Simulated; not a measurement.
# SbPb: a line through a two-coordinate scan

Aim: follow the energy of SbPb (Fm-3m, No. 225; 2 atoms in the cell) along one coordinate, normal strain along z, with the other held at engineering shear strain xy = −6 %.

Computed with an electronic-structure code (DFT LDA, scalar-relativistic, plane waves, PAW, unless a step's input says otherwise).

### 1 The system as given

Symmetry: Fm-3m, No. 225, cubic system. Conventional cell: a = 6.203 Å, b = 6.203 Å, c = 6.203 Å, α = 90.00°, β = 90.00°, γ = 90.00°. Sb (site symmetry m-3m) is surrounded by 6 Pb at 3.10 Å. Around Pb (site symmetry m-3m) lie 6 Sb at 3.10 Å.

Structure file:

```
CELL_PARAMETERS angstrom
0.00000 3.10144 3.10144
3.10144 0.00000 3.10144
3.10144 3.10144 0.00000
ATOMIC_POSITIONS crystal
Sb 0.50000 0.50000 0.50000
Pb 0.00000 0.00000 0.00000
```

It goes back to a database entry, which need not be the stable form.

This cell was relaxed beforehand with the same method: volume 29.83 Å³/atom, gap on the mesh none (metal).

### 2 The scan

The energy is mapped over two homogeneous strains (x along [1 0 0], y along [0 1 0], z along [0 0 1] of the conventional cell).

- engineering shear strain xy: 9 values from −8 to 8 %
- normal strain along z: 9 values from −7.00 to 7.00 %

Nothing else is relaxed (symmetry fixes all fractional coordinates). Energies count from the relaxed crystal. Points are written as (first, second).

### 3 The run at (−6 %, −7.00 %)

input.yaml

```yaml
crystal:
  lattice:
    - [-0.0930432526, 3.1014417525, 2.8843408298]
    - [3.1014417525, -0.0930432526, 2.8843408298]
    - [3.0083984999, 3.0083984999, 0.0]
  atoms:
    - { symbol: Sb, position: [0.5, 0.5, 0.5] }
    - { symbol: Pb, position: [0.0, 0.0, 0.0] }
basis:
  ecutwfc: 420
kpoints:
  mp_grid: { grid: [12, 12, 12] }
hamiltonian:
  xc: lda
scf:
  occupations: { method: gaussian, width: 0.15 }
output:
  forces: true
  stress: true
  eigenvalues: true
```

The run is started by

```
dft run input.yaml --threads 1 --pin off --max-ram 2048MiB --backend cpu --events-out ev --progress --plain --runs-dir out
```

What it wrote, cut to the lines that bear on the results:

```text
Warning: RAYON_NUM_THREADS=1 ignored (pool sized by the plan → 1); use --threads N
[...]
Pseudopotentials: kind: paw
Pseudopotential: Sb, paw, valence charge 15, recommended cutoff 420 eV (normal), Sb.paw
Pseudopotential: Pb, paw, valence charge 14, recommended cutoff 420 eV (normal), Pb.paw
Functional definition: SPW92
[...]
Crystal: 2 atoms, lattice volume = 55.439 Å³
Basis set: ecut = 420 eV, 1077 PW (Γ)
Bands: 19, of which v1, the nominal top of the filled ones, is band 15 counted from 1 (14 counted from 0)
Symmetry: 8 space group operations
Space group: Immm (ITA 71), of the structure as read, at distance tolerance 3.8e-5 Å
k-points: 280 of 1728
[...]
SCF iter   1: F=—  HF=-17937.892691 eV  |F-HF|=—  |Δ(HF+E_count)|=         —  Δρ=5.98e-3  dr2=8.83e-3  ethr=1.77e-3  ⟨swp⟩=5.8  Hψ=26738  notcnv=0
[...]
SCF iter   6: F=-17937.887854 eV  HF=-17937.887854 eV  |F-HF|=3.55e-8  |Δ(HF+E_count)|=   1.00e-6  Δρ=1.16e-5  dr2=9.29e-8  ethr=3.45e-10  ⟨swp⟩=5.2  Hψ=29018  notcnv=0
[...]
SCF converged after 6 iterations
Free energy (F): -17937.887854 eV
[...]
E sigma→0 (E₀):  -17937.881907 eV
Entropy (-TS):   -0.011894 eV (-5.947 meV/atom)
Fermi energy:    11.122399 eV
[...]
--- Forces (eV/Å), atoms counted from 1 ---
  atom   1  Sb     0.00000000     0.00000000    -0.00000000
  atom   2  Pb     0.00000000     0.00000000     0.00000000
[...]
--- Stress (GPa, compression-positive) ---
        1.652644       0.085320       0.000000
        0.085320       1.652644      -0.000000
        0.000000      -0.000000      13.235550
  P = ⅓ Tr σ = 5.5136 GPa (55.136 kbar)
--- Band table (eV; the first three rows and the last of 280) ---
  k-point 0: bands = ["-17.6293", "-17.5886", "-17.5836", "-17.5586", "-17.5415", "-5.7569", "-5.7066", "-5.6993", "-5.6892", "-5.6547", "-1.5389", "7.7527", "9.6395", "10.3450", "11.0142", "15.2386", "15.4233", "16.6404", "17.4439"]
[...]
```

It took 6.5 s on 1 thread of Intel Xeon 6975P-C (Granite Rapids), shared host; peak memory 0.56 GiB.

That is 75 meV/atom from the zero.

### 4 Point (−6 %, −5.25 %)

input.yaml: that of step 3 with these lines changed.

```diff
@@ -2,4 +2,4 @@
   lattice:
-    - [-0.0930432526, 3.1014417525, 2.8843408298]
-    - [3.1014417525, -0.0930432526, 2.8843408298]
+    - [-0.0930432526, 3.1014417525, 2.9386160605]
+    - [3.1014417525, -0.0930432526, 2.9386160605]
     - [3.0083984999, 3.0083984999, 0.0]
```

The run is started by

```
dft run input.yaml --threads 1 --pin off --max-ram 2048MiB --backend cpu --events-out ev --progress --plain --runs-dir out
```

What it wrote, cut to the lines that bear on the results:

```text
Warning: RAYON_NUM_THREADS=1 ignored (pool sized by the plan → 1); use --threads N
[...]
[... 4 set-up lines as earlier in the session ...]
[...]
Crystal: 2 atoms, lattice volume = 56.482 Å³
Basis set: ecut = 420 eV, 1109 PW (Γ)
Bands: 19, of which v1, the nominal top of the filled ones, is band 15 counted from 1 (14 counted from 0)
[... 2 set-up lines as earlier in the session ...]
k-points: 280 of 1728
[...]
SCF iter   1: F=—  HF=-17937.963955 eV  |F-HF|=—  |Δ(HF+E_count)|=         —  Δρ=5.88e-3  dr2=8.66e-3  ethr=1.77e-3  ⟨swp⟩=5.8  Hψ=26549  notcnv=0
[...]
SCF iter   7: F=-17937.958939 eV  HF=-17937.958939 eV  |F-HF|=3.41e-9  |Δ(HF+E_count)|=   7.36e-9  Δρ=3.56e-6  dr2=6.47e-9  ethr=3.45e-10  ⟨swp⟩=6.0  Hψ=22485  notcnv=0
[...]
SCF converged after 7 iterations
Free energy (F): -17937.958939 eV
[...]
E sigma→0 (E₀):  -17937.952817 eV
Entropy (-TS):   -0.012246 eV (-6.123 meV/atom)
Fermi energy:    10.823266 eV
[...]
--- Forces (eV/Å), atoms counted from 1 ---
  atom   1  Sb     0.00000000     0.00000000    -0.00000000
  atom   2  Pb    -0.00000000     0.00000000     0.00000000
[...]
--- Stress (GPa, compression-positive) ---
        1.247088       0.132406       0.000000
        0.132406       1.247088       0.000000
        0.000000       0.000000       8.749284
  P = ⅓ Tr σ = 3.7478 GPa (37.478 kbar)
--- Band table (eV; the first three rows and the last of 280) ---
  k-point 0: bands = ["-17.8959", "-17.8637", "-17.8586", "-17.8446", "-17.8282", "-6.0023", "-5.9625", "-5.9579", "-5.9560", "-5.9267", "-1.6808", "7.2975", "9.5334", "9.9708", "10.6451", "15.0730", "15.2622", "16.3459", "16.7846"]
[...]
```

Wall time 6.8 s (1 thread of Intel Xeon 6975P-C (Granite Rapids), shared host); peak memory 0.56 GiB.

Energy on the map's scale: 39 meV/atom.

### 5 The run at (−6 %, −3.50 %)

input.yaml: that of step 4 with these lines changed.

```diff
@@ -2,4 +2,4 @@
   lattice:
-    - [-0.0930432526, 3.1014417525, 2.9386160605]
-    - [3.1014417525, -0.0930432526, 2.9386160605]
+    - [-0.0930432526, 3.1014417525, 2.9928912912]
+    - [3.1014417525, -0.0930432526, 2.9928912912]
     - [3.0083984999, 3.0083984999, 0.0]
```

The run is started by

```
dft run input.yaml --threads 1 --pin off --max-ram 2048MiB --backend cpu --events-out ev --progress --plain --runs-dir out
```

What it wrote, cut to the lines that bear on the results:

```text
Warning: RAYON_NUM_THREADS=1 ignored (pool sized by the plan → 1); use --threads N
[...]
[... 4 set-up lines as earlier in the session ...]
[...]
Crystal: 2 atoms, lattice volume = 57.525 Å³
Basis set: ecut = 420 eV, 1131 PW (Γ)
Bands: 19, of which v1, the nominal top of the filled ones, is band 15 counted from 1 (14 counted from 0)
[... 1 set-up line as earlier in the session ...]
Space group: Immm (ITA 71), of the structure as read, at distance tolerance 3.9e-5 Å
k-points: 280 of 1728
[...]
SCF iter   1: F=—  HF=-17938.008927 eV  |F-HF|=—  |Δ(HF+E_count)|=         —  Δρ=5.75e-3  dr2=8.38e-3  ethr=1.77e-3  ⟨swp⟩=5.8  Hψ=26489  notcnv=0
[...]
SCF iter   7: F=-17938.003638 eV  HF=-17938.003638 eV  |F-HF|=3.15e-9  |Δ(HF+E_count)|=   1.41e-8  Δρ=3.38e-6  dr2=6.18e-9  ethr=3.45e-10  ⟨swp⟩=5.8  Hψ=22052  notcnv=0
[...]
SCF converged after 7 iterations
Free energy (F): -17938.003638 eV
[...]
E sigma→0 (E₀):  -17937.997005 eV
Entropy (-TS):   -0.013266 eV (-6.633 meV/atom)
Fermi energy:    10.539631 eV
[...]
--- Forces (eV/Å), atoms counted from 1 ---
  atom   1  Sb     0.00000000     0.00000000    -0.00000000
  atom   2  Pb     0.00000000     0.00000000     0.00000000
[...]
--- Stress (GPa, compression-positive) ---
        0.860708       0.185208      -0.000000
        0.185208       0.860708      -0.000000
       -0.000000      -0.000000       5.104835
  P = ⅓ Tr σ = 2.2754 GPa (22.754 kbar)
--- Band table (eV; the first three rows and the last of 280) ---
  k-point 0: bands = ["-18.1541", "-18.1291", "-18.1240", "-18.1203", "-18.1045", "-6.2475", "-6.2213", "-6.2153", "-6.2092", "-6.1930", "-1.8202", "6.8672", "9.4328", "9.6120", "10.2904", "14.9105", "15.1031", "16.0335", "16.0685"]
[...]
```

Run time: 7 s. Hardware: 1 thread of Intel Xeon 6975P-C (Granite Rapids), shared host; peak memory 0.56 GiB.

On the map this point reads 17 meV/atom.

### 6 Grid point (−6 %, −1.75 %)

input.yaml: that of step 5 with these lines changed.

```diff
@@ -2,4 +2,4 @@
   lattice:
-    - [-0.0930432526, 3.1014417525, 2.9928912912]
-    - [3.1014417525, -0.0930432526, 2.9928912912]
+    - [-0.0930432526, 3.1014417525, 3.0471665218]
+    - [3.1014417525, -0.0930432526, 3.0471665218]
     - [3.0083984999, 3.0083984999, 0.0]
```

The run is started by

```
dft run input.yaml --threads 1 --pin off --max-ram 2048MiB --backend cpu --events-out ev --progress --plain --runs-dir out
```

What it wrote, cut to the lines that bear on the results:

```text
[...]
SCF converged after 7 iterations
Free energy (F): -17938.027021 eV
[...]
E sigma→0 (E₀):  -17938.019955 eV
Entropy (-TS):   -0.014132 eV (-7.066 meV/atom)
Fermi energy:    10.262616 eV
[...]
--- Forces (eV/Å), atoms counted from 1 ---
  atom   1  Sb     0.00000000     0.00000000     0.00000000
  atom   2  Pb     0.00000000     0.00000000    -0.00000000
[...]
--- Stress (GPa, compression-positive) ---
        0.470645       0.281252      -0.000000
        0.281252       0.470645       0.000000
       -0.000000       0.000000       2.200863
  P = ⅓ Tr σ = 1.0474 GPa (10.474 kbar)
--- Band table (eV; the first three rows and the last of 280) ---
  k-point 0: bands = ["-18.4044", "-18.3878", "-18.3858", "-18.3809", "-18.3724", "-6.4915", "-6.4795", "-6.4643", "-6.4590", "-6.4537", "-1.9583", "6.4594", "9.2671", "9.3370", "9.9490", "14.7500", "14.9457", "15.3232", "15.8071"]
[...]
```

Wall time 6.9 s (1 thread of Intel Xeon 6975P-C (Granite Rapids), shared host); peak memory 0.57 GiB.

Energy on the map's scale: 5 meV/atom.

### 7 Grid point (−6 %, 0.00 %)

input.yaml: that of step 6 with these lines changed.

```diff
@@ -2,4 +2,4 @@
   lattice:
-    - [-0.0930432526, 3.1014417525, 3.0471665218]
-    - [3.1014417525, -0.0930432526, 3.0471665218]
+    - [-0.0930432526, 3.1014417525, 3.1014417525]
+    - [3.1014417525, -0.0930432526, 3.1014417525]
     - [3.0083984999, 3.0083984999, 0.0]
```

The run is started by

```
dft run input.yaml --threads 1 --pin off --max-ram 2048MiB --backend cpu --events-out ev --progress --plain --runs-dir out
```

What it wrote, cut to the lines that bear on the results:

```text
[...]
SCF converged after 7 iterations
Free energy (F): -17938.033786 eV
[...]
E sigma→0 (E₀):  -17938.026650 eV
Entropy (-TS):   -0.014272 eV (-7.136 meV/atom)
Fermi energy:    9.988909 eV
[...]
--- Forces (eV/Å), atoms counted from 1 ---
  atom   1  Sb     0.00000000     0.00000000    -0.00000000
  atom   2  Pb     0.00000000     0.00000000     0.00000000
[...]
--- Stress (GPa, compression-positive) ---
        0.039636       0.380933      -0.000000
        0.380933       0.039636      -0.000000
       -0.000000      -0.000000      -0.039178
  P = ⅓ Tr σ = 0.0134 GPa (0.134 kbar)
--- Band table (eV; the first three rows and the last of 280) ---
  k-point 0: bands = ["-18.6483", "-18.6480", "-18.6353", "-18.6328", "-18.6303", "-6.7347", "-6.7329", "-6.7101", "-6.7089", "-6.7056", "-2.0957", "6.0720", "8.9352", "9.2438", "9.6201", "14.5911", "14.6518", "14.7894", "15.5602"]
[...]
```

Run time: 7.2 s. Hardware: 1 thread of Intel Xeon 6975P-C (Granite Rapids), shared host; peak memory 0.57 GiB.

On the map this point reads 1.9 meV/atom.

### 8 The run at (−6 %, 1.75 %)

input.yaml: that of step 7 with these lines changed.

```diff
@@ -2,4 +2,4 @@
   lattice:
-    - [-0.0930432526, 3.1014417525, 3.1014417525]
-    - [3.1014417525, -0.0930432526, 3.1014417525]
+    - [-0.0930432526, 3.1014417525, 3.1557169832]
+    - [3.1014417525, -0.0930432526, 3.1557169832]
     - [3.0083984999, 3.0083984999, 0.0]
```

The run is started by

```
dft run input.yaml --threads 1 --pin off --max-ram 2048MiB --backend cpu --events-out ev --progress --plain --runs-dir out
```

What it wrote, cut to the lines that bear on the results:

```text
[...]
SCF converged after 7 iterations
Free energy (F): -17938.027198 eV
[...]
E sigma→0 (E₀):  -17938.020289 eV
Entropy (-TS):   -0.013817 eV (-6.909 meV/atom)
Fermi energy:    9.720071 eV
[...]
--- Forces (eV/Å), atoms counted from 1 ---
  atom   1  Sb     0.00000000     0.00000000     0.00000000
  atom   2  Pb     0.00000000     0.00000000     0.00000000
[...]
--- Stress (GPa, compression-positive) ---
       -0.316178       0.426813      -0.000000
        0.426813      -0.316178      -0.000000
       -0.000000      -0.000000      -1.939019
  P = ⅓ Tr σ = -0.8571 GPa (-8.571 kbar)
--- Band table (eV; the first three rows and the last of 280) ---
  k-point 0: bands = ["-18.8990", "-18.8872", "-18.8823", "-18.8772", "-18.8720", "-6.9812", "-6.9772", "-6.9586", "-6.9531", "-6.9493", "-2.2328", "5.7037", "8.6169", "9.1506", "9.3046", "14.0174", "14.4337", "14.6342", "15.3260"]
[...]
```

It took 7.2 s on 1 thread of Intel Xeon 6975P-C (Granite Rapids), shared host; peak memory 0.57 GiB.

That is 5 meV/atom from the zero.

### 9 The run at (−6 %, 3.50 %)

input.yaml: that of step 8 with these lines changed.

```diff
@@ -2,4 +2,4 @@
   lattice:
-    - [-0.0930432526, 3.1014417525, 3.1557169832]
-    - [3.1014417525, -0.0930432526, 3.1557169832]
+    - [-0.0930432526, 3.1014417525, 3.2099922138]
+    - [3.1014417525, -0.0930432526, 3.2099922138]
     - [3.0083984999, 3.0083984999, 0.0]
```

The run is started by

```
dft run input.yaml --threads 1 --pin off --max-ram 2048MiB --backend cpu --events-out ev --progress --plain --runs-dir out
```

What it wrote, cut to the lines that bear on the results:

```text
[...]
SCF converged after 7 iterations
Free energy (F): -17938.009194 eV
[...]
E sigma→0 (E₀):  -17938.001996 eV
Entropy (-TS):   -0.014396 eV (-7.198 meV/atom)
Fermi energy:    9.453533 eV
[...]
--- Forces (eV/Å), atoms counted from 1 ---
  atom   1  Sb     0.00000000    -0.00000000     0.00000000
  atom   2  Pb     0.00000000    -0.00000000     0.00000000
[...]
--- Stress (GPa, compression-positive) ---
       -0.604276       0.453137       0.000000
        0.453137      -0.604276      -0.000000
        0.000000      -0.000000      -3.538051
  P = ⅓ Tr σ = -1.5822 GPa (-15.822 kbar)
--- Band table (eV; the first three rows and the last of 280) ---
  k-point 0: bands = ["-19.1409", "-19.1272", "-19.1144", "-19.1111", "-19.1056", "-7.2246", "-7.2180", "-7.2031", "-7.1930", "-7.1900", "-2.3695", "5.3532", "8.3117", "9.0018", "9.0569", "13.4185", "14.2777", "14.4802", "15.1038"]
[...]
```

Wall time 7.2 s (1 thread of Intel Xeon 6975P-C (Granite Rapids), shared host); peak memory 0.58 GiB.

That is 14 meV/atom from the zero.

### 10 Grid point (−6 %, 5.25 %)

input.yaml: that of step 9 with these lines changed.

```diff
@@ -2,4 +2,4 @@
   lattice:
-    - [-0.0930432526, 3.1014417525, 3.2099922138]
-    - [3.1014417525, -0.0930432526, 3.2099922138]
+    - [-0.0930432526, 3.1014417525, 3.2642674445]
+    - [3.1014417525, -0.0930432526, 3.2642674445]
     - [3.0083984999, 3.0083984999, 0.0]
```

The run is started by

```
dft run input.yaml --threads 1 --pin off --max-ram 2048MiB --backend cpu --events-out ev --progress --plain --runs-dir out
```

What it wrote, cut to the lines that bear on the results:

```text
Warning: RAYON_NUM_THREADS=1 ignored (pool sized by the plan → 1); use --threads N
[...]
[... 4 set-up lines as earlier in the session ...]
[...]
Crystal: 2 atoms, lattice volume = 62.741 Å³
Basis set: ecut = 420 eV, 1235 PW (Γ)
Bands: 19, of which v1, the nominal top of the filled ones, is band 15 counted from 1 (14 counted from 0)
[... 1 set-up line as earlier in the session ...]
Space group: Immm (ITA 71), of the structure as read, at distance tolerance 4.0e-5 Å
k-points: 280 of 1728
[...]
SCF iter   1: F=—  HF=-17937.987367 eV  |F-HF|=—  |Δ(HF+E_count)|=         —  Δρ=5.44e-3  dr2=8.56e-3  ethr=1.77e-3  ⟨swp⟩=5.9  Hψ=26486  notcnv=0
[...]
SCF iter   7: F=-17937.981882 eV  HF=-17937.981882 eV  |F-HF|=1.39e-8  |Δ(HF+E_count)|=   4.15e-8  Δρ=5.68e-6  dr2=1.91e-8  ethr=3.45e-10  ⟨swp⟩=6.2  Hψ=26056  notcnv=0
[...]
SCF converged after 7 iterations
Free energy (F): -17937.981882 eV
[...]
E sigma→0 (E₀):  -17937.974072 eV
Entropy (-TS):   -0.015621 eV (-7.811 meV/atom)
Fermi energy:    9.194950 eV
[...]
--- Forces (eV/Å), atoms counted from 1 ---
  atom   1  Sb     0.00000000     0.00000000    -0.00000000
  atom   2  Pb     0.00000000     0.00000000     0.00000000
[...]
--- Stress (GPa, compression-positive) ---
       -0.879880       0.507159      -0.000000
        0.507159      -0.879880      -0.000000
       -0.000000      -0.000000      -4.794460
  P = ⅓ Tr σ = -2.1847 GPa (-21.847 kbar)
--- Band table (eV; the first three rows and the last of 280) ---
  k-point 0: bands = ["-19.3735", "-19.3598", "-19.3359", "-19.3359", "-19.3303", "-7.4640", "-7.4569", "-7.4436", "-7.4304", "-7.4280", "-2.5060", "5.0194", "8.0186", "8.7109", "8.9631", "12.8536", "14.1228", "14.3271", "14.8928"]
[...]
```

It took 7.8 s on 1 thread of Intel Xeon 6975P-C (Granite Rapids), shared host; peak memory 0.58 GiB.

On the map this point reads 28 meV/atom.

### 11 The run at (−6 %, 7.00 %)

input.yaml: that of step 10 with these lines changed.

```diff
@@ -2,4 +2,4 @@
   lattice:
-    - [-0.0930432526, 3.1014417525, 3.2642674445]
-    - [3.1014417525, -0.0930432526, 3.2642674445]
+    - [-0.0930432526, 3.1014417525, 3.3185426752]
+    - [3.1014417525, -0.0930432526, 3.3185426752]
     - [3.0083984999, 3.0083984999, 0.0]
```

The run is started by

```
dft run input.yaml --threads 1 --pin off --max-ram 2048MiB --backend cpu --events-out ev --progress --plain --runs-dir out
```

What it wrote, cut to the lines that bear on the results:

```text
Warning: RAYON_NUM_THREADS=1 ignored (pool sized by the plan → 1); use --threads N
[...]
[... 4 set-up lines as earlier in the session ...]
[...]
Crystal: 2 atoms, lattice volume = 63.784 Å³
Basis set: ecut = 420 eV, 1251 PW (Γ)
Bands: 19, of which v1, the nominal top of the filled ones, is band 15 counted from 1 (14 counted from 0)
[... 2 set-up lines as earlier in the session ...]
k-points: 280 of 1728
[...]
SCF iter   1: F=—  HF=-17937.952951 eV  |F-HF|=—  |Δ(HF+E_count)|=         —  Δρ=5.57e-3  dr2=9.19e-3  ethr=1.77e-3  ⟨swp⟩=5.9  Hψ=26470  notcnv=0
[...]
SCF iter   7: F=-17937.947431 eV  HF=-17937.947431 eV  |F-HF|=2.01e-9  |Δ(HF+E_count)|=   3.57e-8  Δρ=2.37e-6  dr2=7.31e-9  ethr=3.45e-10  ⟨swp⟩=5.9  Hψ=25219  notcnv=0
[...]
SCF converged after 7 iterations
Free energy (F): -17937.947431 eV
[...]
E sigma→0 (E₀):  -17937.939258 eV
Entropy (-TS):   -0.016346 eV (-8.173 meV/atom)
Fermi energy:    8.948982 eV
[...]
--- Forces (eV/Å), atoms counted from 1 ---
  atom   1  Sb     0.00000000     0.00000000    -0.00000000
  atom   2  Pb     0.00000000     0.00000000     0.00000000
[...]
--- Stress (GPa, compression-positive) ---
       -1.152152       0.581260       0.000000
        0.581260      -1.152152       0.000000
        0.000000       0.000000      -5.741721
  P = ⅓ Tr σ = -2.6820 GPa (-26.820 kbar)
--- Band table (eV; the first three rows and the last of 280) ---
  k-point 0: bands = ["-19.5979", "-19.5842", "-19.5531", "-19.5500", "-19.5473", "-7.6987", "-7.6927", "-7.6798", "-7.6645", "-7.6626", "-2.6423", "4.7011", "7.7370", "8.4314", "8.8673", "12.3215", "13.9692", "14.1751", "14.6921"]
[...]
```

Wall time 7.9 s (1 thread of Intel Xeon 6975P-C (Granite Rapids), shared host); peak memory 0.58 GiB.

On the map this point reads 45 meV/atom.

### 12 The line in numbers

| normal strain along z (%) | step | energy (meV/atom) | slope (meV/atom per %) | pressure (GPa) |
| --- | --- | --- | --- | --- |
| −7.00 | 3 | 75 | −24.6 | 5.5 |
| −5.25 | 4 | 39 | −16.3 | 3.7 |
| −3.50 | 5 | 17 | −9.5 | 2.3 |
| −1.75 | 6 | 5 | −4.1 | 1.0 |
| 0.00 | 7 | 1.9 | 0.1 | 0.0 |
| 1.75 | 8 | 5 | 3.6 | −0.9 |
| 3.50 | 9 | 14 | 6.6 | −1.6 |
| 5.25 | 10 | 28 | 8.9 | −2.2 |
| 7.00 | 11 | 45 | 10.7 | −2.7 |

Energies count from the relaxed crystal. Slopes come from the forces and the stress, not from differences of energies.

Along the line the energy is lowest at 0.00 %, 1.9 meV/atom from the zero. Energies and slopes round the minimum, fitted together, put the minimum at −0.035 %, with a curvature of about 2.2 meV/atom per %². Divided by the reference volume, that is a stiffness of about 120 GPa for this pattern of strain. The highest point, at −7.00 %, lies 73 meV/atom above the lowest. This is one cut through a surface in two coordinates; the map's lowest point lies off it. Spin-orbit coupling is left out, which matters for the bands of Pb, Sb.
